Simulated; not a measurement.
# CH₃BFNS: single points with varied inputs

How do the results and run time of CH₃BFNS respond when the settings are drawn wide?

Program: an electronic-structure code, Gaussian basis. Level of theory: the settings change from run to run. These are calculated values, not measurements.

## Step 1: The molecule

An earlier PBE0-D4 in a triple-zeta def2 set relaxation fixed the geometry.

SMILES `N=C(F)BS`, 8 atoms, charge 0, spin multiplicity 1.

Atoms are counted from 1 here; the program's logs count them from 0.

Bond lengths: N1–C2 1.252 Å, N1–H6 1.020 Å, C2–F3 1.354 Å, C2–B4 1.579 Å, B4–S5 1.756 Å, B4–H7 1.189 Å, S5–H8 1.350 Å. Angles: C2–N1–H6 112.6°, N1–C2–F3 121.1°, N1–C2–B4 124.6°, F3–C2–B4 114.2°, C2–B4–S5 119.6°, C2–B4–H7 121.4°, S5–B4–H7 119.1°, B4–S5–H8 95.5°.

Geometry (Å):

```xyz
8
CH3BFNS
N    -0.60949    1.14119    0.54929
C     0.36623    0.35813    0.49580
F     1.45331    0.53989    1.28282
B     0.45843   -0.89749   -0.45748
S    -0.87434   -1.26350   -1.53986
H    -0.47479    1.88945    1.22945
H     1.41439   -1.60402   -0.45920
H    -1.64165   -0.22073   -1.15671
```

## Step 2: wPBEh/cc-pVTZ

in.yaml

```yaml
crystal:
  periodic: [false, false, false]
  atoms:
    - {symbol: N, position_ang: [-0.609487, 1.141188, 0.549291]}
    - {symbol: C, position_ang: [0.366225, 0.358126, 0.495796]}
    - {symbol: F, position_ang: [1.453314, 0.539888, 1.282819]}
    - {symbol: B, position_ang: [0.458435, -0.897494, -0.457478]}
    - {symbol: S, position_ang: [-0.874339, -1.263504, -1.539863]}
    - {symbol: H, position_ang: [-0.474790, 1.889450, 1.229447]}
    - {symbol: H, position_ang: [1.414390, -1.604022, -0.459198]}
    - {symbol: H, position_ang: [-1.641649, -0.220733, -1.156715]}
basis:
  gaussian: {orbitals: cc-pVTZ}
hamiltonian: {xc: {name: wPBEh}}
```

Started as:

```bash
$ dft run in.yaml --threads 2 --pin off --events-out ev --progress --plain --max-ram 4352MiB
```

Log:

```text
Functional definition: wPBEh
  name "wPBEh"
  cite "Heyd, Scuseria & Ernzerhof, J. Chem. Phys. 118, 8207 (2003) doi:10.1063/1.1564060"
  cite "Krukau, Vydrov, Izmaylov & Scuseria, J. Chem. Phys. 125, 224106 (2006) doi:10.1063/1.2404663"
  cite "Heyd & Scuseria, J. Chem. Phys. 120, 7274 (2004) doi:10.1063/1.1668634"
  cite "Ernzerhof & Perdew, J. Chem. Phys. 109, 3313 (1998) doi:10.1063/1.476928"
  cite "Perdew, Burke & Ernzerhof, Phys. Rev. Lett. 77, 3865 (1996) doi:10.1103/PhysRevLett.77.3865"
  parent pbe
  parameter a = 0.25
  parameter omega = 0.11/bohr
  exchange = wpbe_x - a*pbe_x_sr(omega) + a*exact_x_sr(omega)
  correlation = pbe_c
1173 factors; their error is unknown
91 factors; integrals over basis functions are off by at most 4.4e-7 eV
mean field evaluation 1: about -16792.2930 eV, gradient 5.3e1 eV
mean field evaluation 2: about -16781.9967 eV, gradient 8.1e1 eV
mean field evaluation 4: about -16797.9356 eV, gradient 6.9e0 eV
mean field evaluation 8: about -16798.0431 eV, gradient 2.3e-1 eV
mean field evaluation 16: about -16798.0503 eV, gradient 2.8e-4 eV
mean field -16798.05033507 eV, -617.3169636864 hartree, gradient 8.4e-5 eV, S^2 0.000000; 0 other end points of the search recorded, 0 dependent functions left out
reference -16798.05036934 eV, -617.3169649457 hartree; 23, 23 occupied and 173, 173 virtual orbitals, 1173 factors
Total energy: -16798.05036934 eV, -617.3169649457 hartree
```

It took 3.6 s on 2 threads of Arm Neoverse V1, shared host; peak memory 0.38 GiB.

## Step 3: r2SCAN50/6-31++G**

Set apart from the defaults: coordinates scaled by 0.96, density fitting with def2-universal-jkfit.

in.yaml

```yaml
crystal:
  periodic: [false, false, false]
  atoms:
    - {symbol: N, position_ang: [-0.585108, 1.095540, 0.527319]}
    - {symbol: C, position_ang: [0.351576, 0.343801, 0.475965]}
    - {symbol: F, position_ang: [1.395181, 0.518293, 1.231506]}
    - {symbol: B, position_ang: [0.440098, -0.861594, -0.439179]}
    - {symbol: S, position_ang: [-0.839365, -1.212964, -1.478268]}
    - {symbol: H, position_ang: [-0.455798, 1.813872, 1.180269]}
    - {symbol: H, position_ang: [1.357815, -1.539861, -0.440830]}
    - {symbol: H, position_ang: [-1.575983, -0.211903, -1.110446]}
basis:
  gaussian: {orbitals: "6-31++G**", fitting: {mean_field: def2-universal-jkfit}}
hamiltonian: {xc: {name: r2SCAN50}}
output: {forces: true}
```

Launched as before.

Log, cut to the lines that bear on the results:

```text
Functional definition: r2SCAN50
  name "r2SCAN50"
  cite "Bursch, Neugebauer, Ehlert & Grimme, J. Chem. Phys. 156, 134105 (2022) doi:10.1063/5.0086040"
  cite "Furness, Kaplan, Ning, Perdew & Sun, J. Phys. Chem. Lett. 11, 8208 (2020) doi:10.1021/acs.jpclett.0c02405"
  cite "Furness, Kaplan, Ning, Perdew & Sun, J. Phys. Chem. Lett. 11, 9248 (2020) doi:10.1021/acs.jpclett.0c03077"
  parent r2scan
[...]
486 factors; integrals over basis functions are off by at most 2.7e-1 eV
[...]
mean field -16798.65867189 eV, -617.3393196520 hartree, gradient 4.2e-5 eV, S^2 0.000000; 0 other end points of the search recorded, 0 dependent functions left out
[...]
reference -16798.65868758 eV, -617.3393202288 hartree; 23, 23 occupied and 94, 94 virtual orbitals, 486 factors
Total energy: -16798.65868758 eV, -617.3393202288 hartree
Atom 0 at    -0.585108     1.095540     0.527319 Å, force    -3.556347     1.724609    -0.713544 eV/Å
Atom 1 at     0.351576     0.343801     0.475965 Å, force     1.594451    -1.646276    -0.379566 eV/Å
Atom 2 at     1.395181     0.518293     1.231506 Å, force     1.928268     0.348400     1.416013 eV/Å
Atom 3 at     0.440098    -0.861594    -0.439179 Å, force     0.780090    -0.503449     0.056043 eV/Å
Atom 4 at    -0.839365    -1.212964    -1.478268 Å, force    -0.903209    -1.481362    -1.723539 eV/Å
Atom 5 at    -0.455798     1.813872     1.180269 Å, force     0.046132     1.252654     1.033284 eV/Å
Atom 6 at     1.357815    -1.539861    -0.440830 Å, force     0.966316    -0.687107     0.020487 eV/Å
Atom 7 at    -1.575983    -0.211903    -1.110446 Å, force    -0.855700     0.992531     0.290822 eV/Å
Dipole moment:    -0.042894     0.139420     0.086357 e Å
```

Wall time 3.7 s (2 threads of Arm Neoverse V1, shared host); peak memory 0.38 GiB.

Largest force 4.016 eV/Å, dipole 0.81 D.

## Step 4: wPBEh/ANO-RCC-VTZP

This run has atoms shaken by 0.03 Å, finite nuclei.

in.yaml

```yaml
crystal:
  periodic: [false, false, false]
  atoms:
    - {symbol: N, position_ang: [-0.666675, 1.115524, 0.553003]}
    - {symbol: C, position_ang: [0.332898, 0.357064, 0.481507]}
    - {symbol: F, position_ang: [1.435666, 0.542620, 1.274180]}
    - {symbol: B, position_ang: [0.522890, -0.885455, -0.425529]}
    - {symbol: S, position_ang: [-0.851547, -1.276236, -1.581335]}
    - {symbol: H, position_ang: [-0.477842, 1.857600, 1.216554]}
    - {symbol: H, position_ang: [1.419373, -1.619321, -0.425915]}
    - {symbol: H, position_ang: [-1.660338, -0.231680, -1.125205]}
basis:
  gaussian: {orbitals: ANO-RCC-VTZP, nuclear_model: gaussian}
hamiltonian: {xc: {name: wPBEh}}
```

Same command.

Log, cut to the lines that bear on the results:

```text
Functional definition: wPBEh
  name "wPBEh"
  cite "Heyd, Scuseria & Ernzerhof, J. Chem. Phys. 118, 8207 (2003) doi:10.1063/1.1564060"
  cite "Krukau, Vydrov, Izmaylov & Scuseria, J. Chem. Phys. 125, 224106 (2006) doi:10.1063/1.2404663"
  cite "Heyd & Scuseria, J. Chem. Phys. 120, 7274 (2004) doi:10.1063/1.1668634"
  cite "Ernzerhof & Perdew, J. Chem. Phys. 109, 3313 (1998) doi:10.1063/1.476928"
  cite "Perdew, Burke & Ernzerhof, Phys. Rev. Lett. 77, 3865 (1996) doi:10.1103/PhysRevLett.77.3865"
  parent pbe
[...]
1472 factors; their error is unknown
93 factors; integrals over basis functions are off by at most 7.8e-6 eV
[...]
mean field -16831.92656634 eV, -618.5618922233 hartree, gradient 3.9e-5 eV, S^2 0.000000; 0 other end points of the search recorded, 0 dependent functions left out
reference -16831.92662480 eV, -618.5618943716 hartree; 23, 23 occupied and 173, 173 virtual orbitals, 1472 factors
Total energy: -16831.92662480 eV, -618.5618943716 hartree
Relativity: scalar
```

It took 7 s on 2 threads of Arm Neoverse V1, shared host; peak memory 0.44 GiB.

## Step 5: SVWN5/def2-SVPD

This run has unrestricted orbitals, atoms shaken by 0.03 Å, relativity set to none.

in.yaml

```yaml
crystal:
  periodic: [false, false, false]
  atoms:
    - {symbol: N, position_ang: [-0.591113, 1.150812, 0.574124]}
    - {symbol: C, position_ang: [0.340668, 0.312347, 0.501106]}
    - {symbol: F, position_ang: [1.409091, 0.544685, 1.268646]}
    - {symbol: B, position_ang: [0.495978, -0.916169, -0.489552]}
    - {symbol: S, position_ang: [-0.869383, -1.312513, -1.540242]}
    - {symbol: H, position_ang: [-0.503294, 1.904069, 1.183514]}
    - {symbol: H, position_ang: [1.381016, -1.542926, -0.484126]}
    - {symbol: H, position_ang: [-1.614190, -0.201490, -1.144061]}
basis:
  gaussian: {orbitals: def2-SVPD}
magnetization: {spin_polarized: true, initial_magnetization: 0}
hamiltonian: {xc: {name: SVWN5}, pseudopotentials: {relativity: none}}
output: {forces: true}
```

Launched as before.

Log, cut to the lines that bear on the results:

```text
Functional definition: SVWN5
  name "SVWN5"
  cite "Dirac, Proc. Camb. Phil. Soc. 26, 376 (1930) doi:10.1017/S0305004100016108"
  cite "Slater, Phys. Rev. 81, 385 (1951) doi:10.1103/PhysRev.81.385"
  cite "Vosko, Wilk & Nusair, Can. J. Phys. 58, 1200 (1980) doi:10.1139/p80-159"
[...]
1150 factors; their error is unknown
[...]
mean field -16713.35686717 eV, -614.2045361481 hartree, gradient 4.2e-5 eV, S^2 0.000000; 0 other end points of the search recorded, 0 dependent functions left out
[...]
reference -16713.35692065 eV, -614.2045381135 hartree; 23, 23 occupied and 111, 111 virtual orbitals, 1150 factors
Total energy: -16713.35692065 eV, -614.2045381135 hartree
Atom 0 at    -0.591113     1.150812     0.574124 Å, force    -1.343035    -2.550333    -2.530815 eV/Å
Atom 1 at     0.340668     0.312347     0.501106 Å, force     0.019657     0.686263    -0.297830 eV/Å
Atom 2 at     1.409091     0.544685     1.268646 Å, force     1.074633    -0.398961     0.512824 eV/Å
Atom 3 at     0.495978    -0.916169    -0.489552 Å, force    -3.748520     2.301837     0.285297 eV/Å
Atom 4 at    -0.869383    -1.312513    -1.540242 Å, force     0.111604     0.501328     0.226656 eV/Å
Atom 5 at    -0.503294     1.904069     1.183514 Å, force     0.464594     2.001882     1.824370 eV/Å
Atom 6 at     1.381016    -1.542926    -0.484126 Å, force     3.233166    -2.266560    -0.047266 eV/Å
Atom 7 at    -1.614190    -0.201490    -1.144061 Å, force     0.187902    -0.275457     0.026764 eV/Å
Dipole moment:    -0.067343     0.079550     0.008125 e Å
```

It took 2 s on 2 threads of Arm Neoverse V1, shared host; peak memory 0.38 GiB.

Largest force 4.408 eV/Å, dipole 0.50 D, ⟨S²⟩ 0.000.

## Step 6: B2PLYP/aug-pcseg-2

Options: the search for lower states set to off.

in.yaml

```yaml
crystal:
  periodic: [false, false, false]
  atoms:
    - {symbol: N, position_ang: [-0.609487, 1.141188, 0.549291]}
    - {symbol: C, position_ang: [0.366225, 0.358126, 0.495796]}
    - {symbol: F, position_ang: [1.453314, 0.539888, 1.282819]}
    - {symbol: B, position_ang: [0.458435, -0.897494, -0.457478]}
    - {symbol: S, position_ang: [-0.874339, -1.263504, -1.539863]}
    - {symbol: H, position_ang: [-0.474790, 1.889450, 1.229447]}
    - {symbol: H, position_ang: [1.414390, -1.604022, -0.459198]}
    - {symbol: H, position_ang: [-1.641649, -0.220733, -1.156715]}
basis:
  gaussian: {orbitals: aug-pcseg-2}
hamiltonian: {xc: {name: B2PLYP}}
scf: {lower_state_search: off}
output: {forces: true}
```

Same command.

Log, cut to the lines that bear on the results:

```text
Functional definition: B2PLYP
  name "B2PLYP"
  cite "Grimme, J. Chem. Phys. 124, 034108 (2006) doi:10.1063/1.2148954"
  cite "Becke, Phys. Rev. A 38, 3098 (1988) doi:10.1103/PhysRevA.38.3098"
  cite "Lee, Yang & Parr, Phys. Rev. B 37, 785 (1988) doi:10.1103/PhysRevB.37.785"
[...]
1909 factors; integrals over basis functions are off by at most 8.0e-4 eV
[...]
mean field -16792.06350755 eV, -617.0969518330 hartree, gradient 8.9e-6 eV, S^2 0.000000; 0 other end points of the search recorded, 0 dependent functions left out
9 core orbitals not correlated: weight in the atoms' cores, before any rotation towards them, 1.000 or more for the frozen orbitals, at most 0.000 for the correlated occupied ones
reference -16792.06369356 eV, -617.0969586686 hartree; 14, 14 occupied and 280, 280 virtual orbitals, 1909 factors
second order -28.90223359 eV of doubles, -0.00000000 eV of singles
[...]
Total energy: -16799.86729663 eV, -617.3837357920 hartree
Atom 0 at    -0.609487     1.141188     0.549291 Å, force    -0.295117     0.346097     0.102499 eV/Å
Atom 1 at     0.366225     0.358126     0.495796 Å, force    -0.045684    -0.309528    -0.272962 eV/Å
Atom 2 at     1.453314     0.539888     1.282819 Å, force     0.378175     0.059644     0.270240 eV/Å
Atom 3 at     0.458435    -0.897494    -0.457478 Å, force     0.251566    -0.117073     0.053310 eV/Å
Atom 4 at    -0.874339    -1.263504    -1.539863 Å, force    -0.174001     0.051934    -0.061149 eV/Å
Atom 5 at    -0.474790     1.889450     1.229447 Å, force    -0.023701    -0.038382    -0.044486 eV/Å
Atom 6 at     1.414390    -1.604022    -0.459198 Å, force    -0.139130     0.112363     0.008295 eV/Å
Atom 7 at    -1.641649    -0.220733    -1.156715 Å, force     0.047891    -0.105055    -0.055747 eV/Å
Dipole moment:    -0.078450     0.076991     0.015288 e Å
Checks for a lower state left out: starts, cluster_reference, orbital_swaps, neighbouring_geometries, increment
```

Wall time 46 s (2 threads of Arm Neoverse V1, shared host); peak memory 1.3 GiB.

Largest force 0.469 eV/Å, dipole 0.53 D.

## Step 7: PBE0-DH/cc-pVTZ

Options: charge +1, multiplicity 2, a point charge of 0.50 e beside it.

Edit in.yaml of step 6 so:

```diff
@@ -12,5 +12,5 @@
 basis:
-  gaussian: {orbitals: aug-pcseg-2}
-hamiltonian: {xc: {name: B2PLYP}}
-scf: {lower_state_search: off}
-output: {forces: true}
+  gaussian: {orbitals: cc-pVTZ, point_charges: [{charge: 0.50, position_ang: [3.956, 0.009, -0.353]}]}
+total_charge: 1
+magnetization: {spin_polarized: true, initial_magnetization: 1}
+hamiltonian: {xc: {name: PBE0-DH}}
```

Same command.

Log, cut to the lines that bear on the results:

```text
Functional definition: PBE0-DH
  name "PBE0-DH"
  cite "Brémond & Adamo, J. Chem. Phys. 135, 024106 (2011) doi:10.1063/1.3604569"
  cite "Perdew, Burke & Ernzerhof, Phys. Rev. Lett. 77, 3865 (1996) doi:10.1103/PhysRevLett.77.3865"
[...]
1157 factors; integrals over basis functions are off by at most 8.5e-4 eV
[...]
mean field -16780.72552962 eV, -616.6802888292 hartree, gradient 6.1e-6 eV, S^2 0.792775; 8 other end points of the search recorded, 0 dependent functions left out
9 core orbitals not correlated: weight in the atoms' cores, before any rotation towards them, 1.000 or more for the frozen orbitals, at most 0.000 for the correlated occupied ones
reference -16780.72554649 eV, -616.6802894494 hartree; 14, 13 occupied and 173, 174 virtual orbitals, 1157 factors
second order -28.04355404 eV of doubles, -0.00000000 eV of singles
Total energy: -16784.23099075 eV, -616.8091121497 hartree
```

It took 24 s on 2 threads of Arm Neoverse V1, shared host; peak memory 0.54 GiB.

⟨S²⟩ 0.793.

## Step 8: CAM-B3LYP/pcseg-2

This run has multiplicity 3, a point charge of 1.00 e beside it, high accuracy.

Edit in.yaml of step 7 so:

```diff
@@ -12,5 +12,5 @@
 basis:
-  gaussian: {orbitals: cc-pVTZ, point_charges: [{charge: 0.50, position_ang: [3.956, 0.009, -0.353]}]}
-total_charge: 1
-magnetization: {spin_polarized: true, initial_magnetization: 1}
-hamiltonian: {xc: {name: PBE0-DH}}
+  gaussian: {orbitals: pcseg-2, point_charges: [{charge: 1.00, position_ang: [4.020, -0.474, 0.553]}]}
+magnetization: {spin_polarized: true, initial_magnetization: 2}
+hamiltonian: {xc: {name: CAM-B3LYP}}
+accuracy: high
```

Same command.

Log, cut to the lines that bear on the results:

```text
Functional definition: CAM-B3LYP
  name "CAM-B3LYP"
  cite "Yanai, Tew & Handy, Chem. Phys. Lett. 393, 51 (2004) doi:10.1016/j.cplett.2004.06.011"
  cite "Iikura, Tsuneda, Yanai & Hirao, J. Chem. Phys. 115, 3540 (2001) doi:10.1063/1.1383587"
  cite "Becke, Phys. Rev. A 38, 3098 (1988) doi:10.1103/PhysRevA.38.3098"
  cite "Lee, Yang & Parr, Phys. Rev. B 37, 785 (1988) doi:10.1103/PhysRevB.37.785"
  cite "Vosko, Wilk & Nusair, Can. J. Phys. 58, 1200 (1980) doi:10.1139/p80-159"
[...]
  # Exact exchange under (alpha + beta erf(omega r))/r, Becke's under what is left of 1/r.
[...]
3548 factors; integrals over basis functions are off by at most 1.1e-8 eV
494 factors; integrals over basis functions are off by at most 1.6e-9 eV
[...]
mean field -16802.34107166 eV, -617.4746453476 hartree, gradient 7.2e-8 eV, S^2 2.016379; 6 other end points of the search recorded, 0 dependent functions left out
reference -16802.34109116 eV, -617.4746460642 hartree; 24, 22 occupied and 172, 174 virtual orbitals, 3548 factors
Total energy: -16802.34109116 eV, -617.4746460642 hartree
```

Wall time 37 s (2 threads of Arm Neoverse V1, shared host); peak memory 1.4 GiB.

⟨S²⟩ 2.016.

## Step 9: revPBE0/cc-pVTZ-DK

This run has D4 dispersion.

Edit in.yaml of step 8 so:

```diff
@@ -12,5 +12,3 @@
 basis:
-  gaussian: {orbitals: pcseg-2, point_charges: [{charge: 1.00, position_ang: [4.020, -0.474, 0.553]}]}
-magnetization: {spin_polarized: true, initial_magnetization: 2}
-hamiltonian: {xc: {name: CAM-B3LYP}}
-accuracy: high
+  gaussian: {orbitals: cc-pVTZ-DK}
+hamiltonian: {xc: {name: revPBE0}, dispersion: d4}
```

Launched as before.

Log, cut to the lines that bear on the results:

```text
Functional definition: revPBE0
  name "revPBE0"
  cite "Zhang & Yang, Phys. Rev. Lett. 80, 890 (1998) doi:10.1103/PhysRevLett.80.890"
  cite "Adamo & Barone, J. Chem. Phys. 110, 6158 (1999) doi:10.1063/1.478522"
  cite "Perdew, Burke & Ernzerhof, Phys. Rev. Lett. 77, 3865 (1996) doi:10.1103/PhysRevLett.77.3865"
[...]
1177 factors; their error is unknown
[...]
mean field -16836.17613104 eV, -618.7180608457 hartree, gradient 7.9e-5 eV, S^2 0.000000; 0 other end points of the search recorded, 0 dependent functions left out
reference -16836.17616305 eV, -618.7180620222 hartree; 23, 23 occupied and 173, 173 virtual orbitals, 1177 factors
Total energy: -16836.56928407 eV, -618.7325089530 hartree
Relativity: scalar
```

Wall time 2.8 s (2 threads of Arm Neoverse V1, shared host); peak memory 0.38 GiB.

## Step 10: All runs side by side

| level | charge | multiplicity | geometry | functions | energy (eV) | time |
| --- | --- | --- | --- | --- | --- | --- |
| wPBEh/cc-pVTZ | 0 | 1 | relaxed | 196 | -16798.050 | 3.6 s |
| r2SCAN50/6-31++G** | 0 | 1 | scaled | 117 | -16798.659 | 3.7 s |
| wPBEh/ANO-RCC-VTZP | 0 | 1 | shaken | 196 | -16831.927 | 7 s |
| SVWN5/def2-SVPD | 0 | 1 | shaken | 134 | -16713.357 | 2 s |
| B2PLYP/aug-pcseg-2 | 0 | 1 | relaxed | 303 | -16799.867 | 46 s |
| PBE0-DH/cc-pVTZ | 1 | 2 | relaxed, point charge | 196 | -16784.231 | 24 s |
| CAM-B3LYP/pcseg-2 | 0 | 3 | relaxed, point charge | 196 | -16802.341 | 37 s |
| revPBE0/cc-pVTZ-DK | 0 | 1 | relaxed | 196 | -16836.569 | 2.8 s |

## Step 11: Results

| quantity | value |
| --- | --- |
| runs | 8 |
| quickest | SVWN5/def2-SVPD, 2 s |
| slowest | B2PLYP/aug-pcseg-2, 46 s |
| spread of total energies, same state and geometry | 38.5 eV |

In words: B2PLYP/aug-pcseg-2 took 23 times as long as SVWN5/def2-SVPD. The jobs differ in tasks and options as well as level. The totals spread over 39 eV; they can't be compared across methods or bases. Some of these runs are scalar-relativistic and others not, which shifts the totals of all-electron atoms past neon by eV; core potentials, where a basis has them, take the core out of the total altogether. At the PBE0-D4/def2-TZVP geometry and in the same state, runs without warnings or point charges leave forces up to 0.47 eV/Å (B2PLYP/aug-pcseg-2), against 4.4 eV/Å where the atoms were moved.
